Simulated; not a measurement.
# ClH₆NSi₂Sn: one molecule under many settings

How do the results and run time of ClH₆NSi₂Sn respond when the settings are drawn wide?

Program: an electronic-structure code, Gaussian basis. Level of theory: the settings change from run to run. These are calculated values, not measurements.

### Step 1. The relaxed structure

The geometry comes from an earlier relaxation with PBE0-D4 in a triple-zeta def2 set; it is a stationary point, not always the lowest conformer. Sn takes a core potential in def2 sets; no spin-orbit term is included.

SMILES `[SiH3][N]([SiH3])[Sn][Cl]`, 11 atoms, charge 0, spin multiplicity 1.

Atoms are counted from 1 here; the program's logs count them from 0.

Bond lengths: Si1–N2 1.745 Å, Si1–H6 1.493 Å, Si1–H7 1.484 Å, Si1–H8 1.484 Å, N2–Si3 1.733 Å, N2–Sn4 2.050 Å, Si3–H9 1.487 Å, Si3–H10 1.494 Å, Si3–H11 1.487 Å, Sn4–Cl5 2.384 Å. Angles: N2–Si1–H6 106.5°, N2–Si1–H7 112.0°, N2–Si1–H8 112.0°, H6–Si1–H7 108.3°, H6–Si1–H8 108.3°, H7–Si1–H8 109.6°, Si1–N2–Si3 118.3°, Si1–N2–Sn4 124.8°, Si3–N2–Sn4 116.9°, N2–Si3–H9 112.3°, N2–Si3–H10 106.8°, N2–Si3–H11 112.3°, H9–Si3–H10 108.5°, H9–Si3–H11 108.3°, H10–Si3–H11 108.5°, N2–Sn4–Cl5 94.7°.

Coordinates:

```
Si   -1.0163    0.4508    0.8634
N     0.0273   -0.1362   -0.4063
Si    1.7120   -0.3410   -0.0566
Sn   -0.5903   -0.6070   -2.3040
Cl   -2.8756   -0.0564   -1.9093
H    -0.1506    0.6554    2.0619
H    -1.6408    1.7499    0.5120
H    -2.0719   -0.5314    1.2123
H     2.3694    0.9372    0.3257
H     2.3543   -0.8480   -1.3070
H     1.9480   -1.3301    1.0286
```

### Step 2. B2GP-PLYP/def2-SVPD

Options: a grid of angular degree 23.

The input, in.yaml:

```yaml
crystal:
  periodic: [false, false, false]
  atoms:
    - {symbol: Si, position_ang: [-1.016259, 0.450792, 0.863361]}
    - {symbol: N, position_ang: [0.027322, -0.136181, -0.406261]}
    - {symbol: Si, position_ang: [1.712043, -0.340968, -0.056565]}
    - {symbol: Sn, position_ang: [-0.590328, -0.607038, -2.303958]}
    - {symbol: Cl, position_ang: [-2.875571, -0.056443, -1.909330]}
    - {symbol: H, position_ang: [-0.150602, 0.655400, 2.061858]}
    - {symbol: H, position_ang: [-1.640765, 1.749897, 0.511984]}
    - {symbol: H, position_ang: [-2.071929, -0.531393, 1.212341]}
    - {symbol: H, position_ang: [2.369375, 0.937156, 0.325689]}
    - {symbol: H, position_ang: [2.354322, -0.848009, -1.307030]}
    - {symbol: H, position_ang: [1.947992, -1.330113, 1.028609]}
basis:
  gaussian: {orbitals: def2-SVPD, final_grid: {core_spheres: 8, valence_spheres: 7, degree: 23}}
hamiltonian: {xc: {name: B2GP-PLYP}}
```

Started as:

```
> dft run in.yaml --threads 4 --pin off --events-out ev --progress --plain --max-ram 11315MiB
```

Standard output:

```text
Functional definition: B2GP-PLYP
  name "B2GP-PLYP"
  cite "Karton, Tarnopolsky, Lamère, Schatz & Martin, J. Phys. Chem. A 112, 12868 (2008) doi:10.1021/jp801805p"
  cite "Becke, Phys. Rev. A 38, 3098 (1988) doi:10.1103/PhysRevA.38.3098"
  cite "Lee, Yang & Parr, Phys. Rev. B 37, 785 (1988) doi:10.1103/PhysRevB.37.785"
  parameter a = 0.65
  parameter c = 0.36
  exchange = (1 - a)*b88_x + a*exact_x
  correlation = (1 - c)*lyp_c + c*(mp2_os + mp2_ss)
1799 factors; integrals over basis functions are off by at most 7.8e-4 eV
mean field evaluation 1: about -35652.5844 eV, gradient 4.4e1 eV
mean field evaluation 2: about -35652.6399 eV, gradient 4.4e1 eV
mean field evaluation 4: about -35657.0896 eV, gradient 5.7e0 eV
mean field evaluation 8: about -35657.1906 eV, gradient 3.0e-1 eV
mean field evaluation 16: about -35657.1911 eV, gradient 1.2e-4 eV
mean field -35657.19105219 eV, -1310.3776018556 hartree, gradient 4.0e-6 eV, S^2 0.000000; 0 other end points of the search recorded, 0 dependent functions left out
20 core orbitals not correlated: weight in the atoms' cores, before any rotation towards them, 1.000 or more for the frozen orbitals, at most 0.000 for the correlated occupied ones
reference -35657.19118473 eV, -1310.3776067264 hartree; 20, 20 occupied and 135, 135 virtual orbitals, 1799 factors
second order -20.49530857 eV of doubles, -0.00000000 eV of singles
Total energy: -35664.56949581 eV, -1310.6487546576 hartree
```

Wall time 3.5 s (4 threads of Arm Neoverse V2, shared host).

### Step 3. PBE0-DH/x2c-TZVPPall

Set apart from the defaults: the search for lower states set to full.

in.yaml: that of step 2 with these lines changed.

```diff
@@ -15,3 +15,5 @@
 basis:
-  gaussian: {orbitals: def2-SVPD, final_grid: {core_spheres: 8, valence_spheres: 7, degree: 23}}
-hamiltonian: {xc: {name: B2GP-PLYP}}
+  gaussian: {orbitals: x2c-TZVPPall}
+hamiltonian: {xc: {name: PBE0-DH}}
+scf: {lower_state_search: full}
+output: {forces: true}
```

Same command.

Standard output, cut to the lines that bear on the results:

```text
Functional definition: PBE0-DH
  name "PBE0-DH"
  cite "Brémond & Adamo, J. Chem. Phys. 135, 024106 (2011) doi:10.1063/1.3604569"
  cite "Perdew, Burke & Ernzerhof, Phys. Rev. Lett. 77, 3865 (1996) doi:10.1103/PhysRevLett.77.3865"
[...]
1965 factors; integrals over basis functions are off by at most 1.3e-3 eV
[...]
mean field -197985.00886108 eV, -7275.8148765857 hartree, gradient 9.7e-6 eV, S^2 0.000000; 0 other end points of the search recorded, 0 dependent functions left out
34 core orbitals not correlated: weight in the atoms' cores, before any rotation towards them, 1.000 or more for the frozen orbitals, at most 0.000 for the correlated occupied ones
reference -197985.00888509 eV, -7275.8148774682 hartree; 20, 20 occupied and 247, 247 virtual orbitals, 1965 factors
second order -32.87546386 eV of doubles, -0.00000000 eV of singles
[...]
Atom 1 at     0.027322    -0.136181    -0.406261 Å, force     0.004023    -0.009905    -0.030679 eV/Å
Atom 2 at     1.712043    -0.340968    -0.056565 Å, force    -0.004968    -0.004543    -0.016298 eV/Å
Atom 3 at    -0.590328    -0.607038    -2.303958 Å, force    -0.088650     0.074662     0.188116 eV/Å
Atom 4 at    -2.875571    -0.056443    -1.909330 Å, force     0.146447    -0.033766    -0.020934 eV/Å
Atom 5 at    -0.150602     0.655400     2.061858 Å, force    -0.063434    -0.018072    -0.097891 eV/Å
Atom 6 at    -1.640765     1.749897     0.511984 Å, force     0.050026    -0.108383     0.029514 eV/Å
Atom 7 at    -2.071929    -0.531393     1.212341 Å, force     0.086533     0.081990    -0.028388 eV/Å
Atom 8 at     2.369375     0.937156     0.325689 Å, force    -0.054603    -0.105105    -0.029220 eV/Å
Atom 9 at     2.354322    -0.848009    -1.307030 Å, force    -0.050728     0.040666     0.099504 eV/Å
Atom 10 at     1.947992    -1.330113     1.028609 Å, force    -0.019917     0.082424    -0.087328 eV/Å
Dipole moment:     0.413595    -0.158838    -0.262238 e Å
```

Run time: 28 s. Hardware: 4 threads of Arm Neoverse V2, shared host; peak memory 1.3 GiB.

Largest force 0.221 eV/Å, dipole 2.47 D.

### Step 4. r2SCAN/ANO-RCC-VTZP

This run has charge +1, multiplicity 2, atoms shaken by 0.08 Å, finite nuclei, D4 dispersion, relativity set to none, high accuracy.

The input, in.yaml:

```yaml
crystal:
  periodic: [false, false, false]
  atoms:
    - {symbol: Si, position_ang: [-1.048810, 0.387560, 0.860621]}
    - {symbol: N, position_ang: [-0.150554, -0.182363, -0.414918]}
    - {symbol: Si, position_ang: [1.647256, -0.297356, -0.017679]}
    - {symbol: Sn, position_ang: [-0.592378, -0.559746, -2.428321]}
    - {symbol: Cl, position_ang: [-2.901816, -0.148800, -1.894466]}
    - {symbol: H, position_ang: [-0.164014, 0.556570, 2.126319]}
    - {symbol: H, position_ang: [-1.712460, 1.866075, 0.490588]}
    - {symbol: H, position_ang: [-1.994441, -0.437185, 1.235450]}
    - {symbol: H, position_ang: [2.479006, 0.789475, 0.247512]}
    - {symbol: H, position_ang: [2.391979, -0.783419, -1.212736]}
    - {symbol: H, position_ang: [1.960427, -1.371259, 1.108129]}
basis:
  gaussian: {orbitals: ANO-RCC-VTZP, nuclear_model: gaussian}
total_charge: 1
magnetization: {spin_polarized: true, initial_magnetization: 1}
hamiltonian: {xc: {name: r2SCAN}, dispersion: d4, pseudopotentials: {relativity: none}}
accuracy: high
output: {forces: true}
```

The command is unchanged.

Standard output, cut to the lines that bear on the results:

```text
Functional definition: r2SCAN
  name "r2SCAN"
  cite "Furness, Kaplan, Ning, Perdew & Sun, J. Phys. Chem. Lett. 11, 8208 (2020) doi:10.1021/acs.jpclett.0c02405"
  cite "Furness, Kaplan, Ning, Perdew & Sun, J. Phys. Chem. Lett. 11, 9248 (2020) doi:10.1021/acs.jpclett.0c03077"
  parent r2scan
[...]
5326 factors; integrals over basis functions are off by at most 5.0e-9 eV
[...]
mean field -189151.77860105 eV, -6951.1996519081 hartree, gradient 5.6e-8 eV, S^2 0.769012; 6 other end points of the search recorded, 0 dependent functions left out
[...]
reference -189151.77865185 eV, -6951.1996537750 hartree; 54, 53 occupied and 230, 231 virtual orbitals, 5326 factors
WARN: the results are in doubt because the basis set is contracted for relativity, which is off
Total energy: -189151.86386809 eV, -6951.2027854139 hartree
Atom 0 at    -1.048810     0.387560     0.860621 Å, force     0.835588     5.405699     0.126223 eV/Å
Atom 1 at    -0.150554    -0.182363    -0.414918 Å, force     3.390774    -1.358409    -3.335568 eV/Å
Atom 2 at     1.647256    -0.297356    -0.017679 Å, force    -1.173761    -3.289664    -1.116662 eV/Å
Atom 3 at    -0.592378    -0.559746    -2.428321 Å, force    -0.726245     1.620856     5.964323 eV/Å
Atom 4 at    -2.901816    -0.148800    -1.894466 Å, force     1.636586    -0.496236    -0.701979 eV/Å
Atom 5 at    -0.164014     0.556570     2.126319 Å, force    -0.339968     0.053937    -1.291493 eV/Å
Atom 6 at    -1.712460     1.866075     0.490588 Å, force     0.920056    -1.823551     0.427856 eV/Å
Atom 7 at    -1.994441    -0.437185     1.235450 Å, force    -3.369740    -2.956524     0.724041 eV/Å
Atom 8 at     2.479006     0.789475     0.247512 Å, force     0.322550     1.972674     0.718751 eV/Å
Atom 9 at     2.391979    -0.783419    -1.212736 Å, force    -0.714950    -0.233326    -0.549478 eV/Å
Atom 10 at     1.960427    -1.371259     1.108129 Å, force    -0.780889     1.104544    -0.966014 eV/Å
Dipole moment:     0.446547    -0.099815    -0.155468 e Å
In doubt: the basis set is contracted for relativity, which is off
```

Wall time 6.8 min (4 threads of Arm Neoverse V2, shared host); peak memory 3.8 GiB.

Largest force 6.223 eV/Å, ⟨S²⟩ 0.769. The log holds a warning on this run.

### Step 5. rPW86-PBE/def2-mTZVPP

Options: coordinates scaled by 1.05, relativity set to none, the search for lower states set to light.

The input, in.yaml:

```yaml
crystal:
  periodic: [false, false, false]
  atoms:
    - {symbol: Si, position_ang: [-1.067072, 0.473332, 0.906529]}
    - {symbol: N, position_ang: [0.028689, -0.142990, -0.426574]}
    - {symbol: Si, position_ang: [1.797645, -0.358016, -0.059394]}
    - {symbol: Sn, position_ang: [-0.619845, -0.637390, -2.419156]}
    - {symbol: Cl, position_ang: [-3.019349, -0.059265, -2.004796]}
    - {symbol: H, position_ang: [-0.158132, 0.688170, 2.164951]}
    - {symbol: H, position_ang: [-1.722803, 1.837392, 0.537583]}
    - {symbol: H, position_ang: [-2.175525, -0.557963, 1.272958]}
    - {symbol: H, position_ang: [2.487843, 0.984014, 0.341974]}
    - {symbol: H, position_ang: [2.472038, -0.890410, -1.372382]}
    - {symbol: H, position_ang: [2.045392, -1.396619, 1.080040]}
basis:
  gaussian: {orbitals: def2-mTZVPP}
hamiltonian: {xc: {name: rPW86-PBE}, pseudopotentials: {relativity: none}}
scf: {lower_state_search: light}
```

The command is unchanged.

Standard output:

```text
Functional definition: rPW86-PBE
  name "rPW86-PBE"
  cite "Murray, Lee & Langreth, J. Chem. Theory Comput. 5, 2754 (2009) doi:10.1021/ct900365q"
  cite "Perdew, Burke & Ernzerhof, Phys. Rev. Lett. 77, 3865 (1996) doi:10.1103/PhysRevLett.77.3865"
  parent pbe
  exchange = rpw86_x
  correlation = pbe_c
1629 factors; their error is unknown
mean field evaluation 1: about -35721.0595 eV, gradient 8.7e1 eV
mean field evaluation 2: about -35581.4047 eV, gradient 1.9e2 eV
mean field evaluation 4: about -35734.2858 eV, gradient 2.8e1 eV
mean field evaluation 8: about -35736.7212 eV, gradient 2.8e-1 eV
mean field evaluation 16: about -35736.6968 eV, gradient 1.3e-4 eV
mean field -35736.69678875 eV, -1313.2993837836 hartree, gradient 3.3e-5 eV, S^2 0.000000; 0 other end points of the search recorded, 0 dependent functions left out
reference -35736.69693018 eV, -1313.2993889808 hartree; 40, 40 occupied and 131, 131 virtual orbitals, 1629 factors
Total energy: -35736.69693018 eV, -1313.2993889808 hartree
```

It took 4.2 s on 4 threads of Arm Neoverse V2, shared host.

### Step 6. r2SCAN50/x2c-TZVPPall

The input, in.yaml:

```yaml
crystal:
  periodic: [false, false, false]
  atoms:
    - {symbol: Si, position_ang: [-1.016259, 0.450792, 0.863361]}
    - {symbol: N, position_ang: [0.027322, -0.136181, -0.406261]}
    - {symbol: Si, position_ang: [1.712043, -0.340968, -0.056565]}
    - {symbol: Sn, position_ang: [-0.590328, -0.607038, -2.303958]}
    - {symbol: Cl, position_ang: [-2.875571, -0.056443, -1.909330]}
    - {symbol: H, position_ang: [-0.150602, 0.655400, 2.061858]}
    - {symbol: H, position_ang: [-1.640765, 1.749897, 0.511984]}
    - {symbol: H, position_ang: [-2.071929, -0.531393, 1.212341]}
    - {symbol: H, position_ang: [2.369375, 0.937156, 0.325689]}
    - {symbol: H, position_ang: [2.354322, -0.848009, -1.307030]}
    - {symbol: H, position_ang: [1.947992, -1.330113, 1.028609]}
basis:
  gaussian: {orbitals: x2c-TZVPPall}
hamiltonian: {xc: {name: r2SCAN50}}
output: {forces: true}
```

Launched as before.

Standard output, cut to the lines that bear on the results:

```text
Functional definition: r2SCAN50
  name "r2SCAN50"
  cite "Bursch, Neugebauer, Ehlert & Grimme, J. Chem. Phys. 156, 134105 (2022) doi:10.1063/5.0086040"
  cite "Furness, Kaplan, Ning, Perdew & Sun, J. Phys. Chem. Lett. 11, 8208 (2020) doi:10.1021/acs.jpclett.0c02405"
  cite "Furness, Kaplan, Ning, Perdew & Sun, J. Phys. Chem. Lett. 11, 9248 (2020) doi:10.1021/acs.jpclett.0c03077"
  parent r2scan
[...]
2225 factors; their error is unknown
[...]
mean field -198013.02294383 eV, -7276.8443751383 hartree, gradient 4.5e-5 eV, S^2 0.000000; 0 other end points of the search recorded, 0 dependent functions left out
[...]
reference -198013.02295216 eV, -7276.8443754444 hartree; 54, 54 occupied and 247, 247 virtual orbitals, 2225 factors
Total energy: -198013.02295216 eV, -7276.8443754444 hartree
Relativity: scalar
Atom 0 at    -1.016259     0.450792     0.863361 Å, force     0.110385    -0.054956    -0.114721 eV/Å
Atom 1 at     0.027322    -0.136181    -0.406261 Å, force     0.044982    -0.002822     0.015950 eV/Å
Atom 2 at     1.712043    -0.340968    -0.056565 Å, force    -0.178035     0.019961    -0.040851 eV/Å
Atom 3 at    -0.590328    -0.607038    -2.303958 Å, force    -0.119917     0.147481     0.404789 eV/Å
Atom 4 at    -2.875571    -0.056443    -1.909330 Å, force     0.251626    -0.055970    -0.029083 eV/Å
Atom 5 at    -0.150602     0.655400     2.061858 Å, force    -0.136207    -0.034277    -0.195479 eV/Å
Atom 6 at    -1.640765     1.749897     0.511984 Å, force     0.103328    -0.224705     0.060123 eV/Å
Atom 7 at    -2.071929    -0.531393     1.212341 Å, force     0.178600     0.170366    -0.060574 eV/Å
Atom 8 at     2.369375     0.937156     0.325689 Å, force    -0.112326    -0.218020    -0.062455 eV/Å
Atom 9 at     2.354322    -0.848009    -1.307030 Å, force    -0.102070     0.082943     0.205065 eV/Å
Atom 10 at     1.947992    -1.330113     1.028609 Å, force    -0.040367     0.169997    -0.182765 eV/Å
Dipole moment:     0.424856    -0.165049    -0.275484 e Å
```

Run time: 14 s. Hardware: 4 threads of Arm Neoverse V2, shared host; peak memory 1.5 GiB.

Largest force 0.447 eV/Å, dipole 2.56 D.

[end of part 1 of 2]
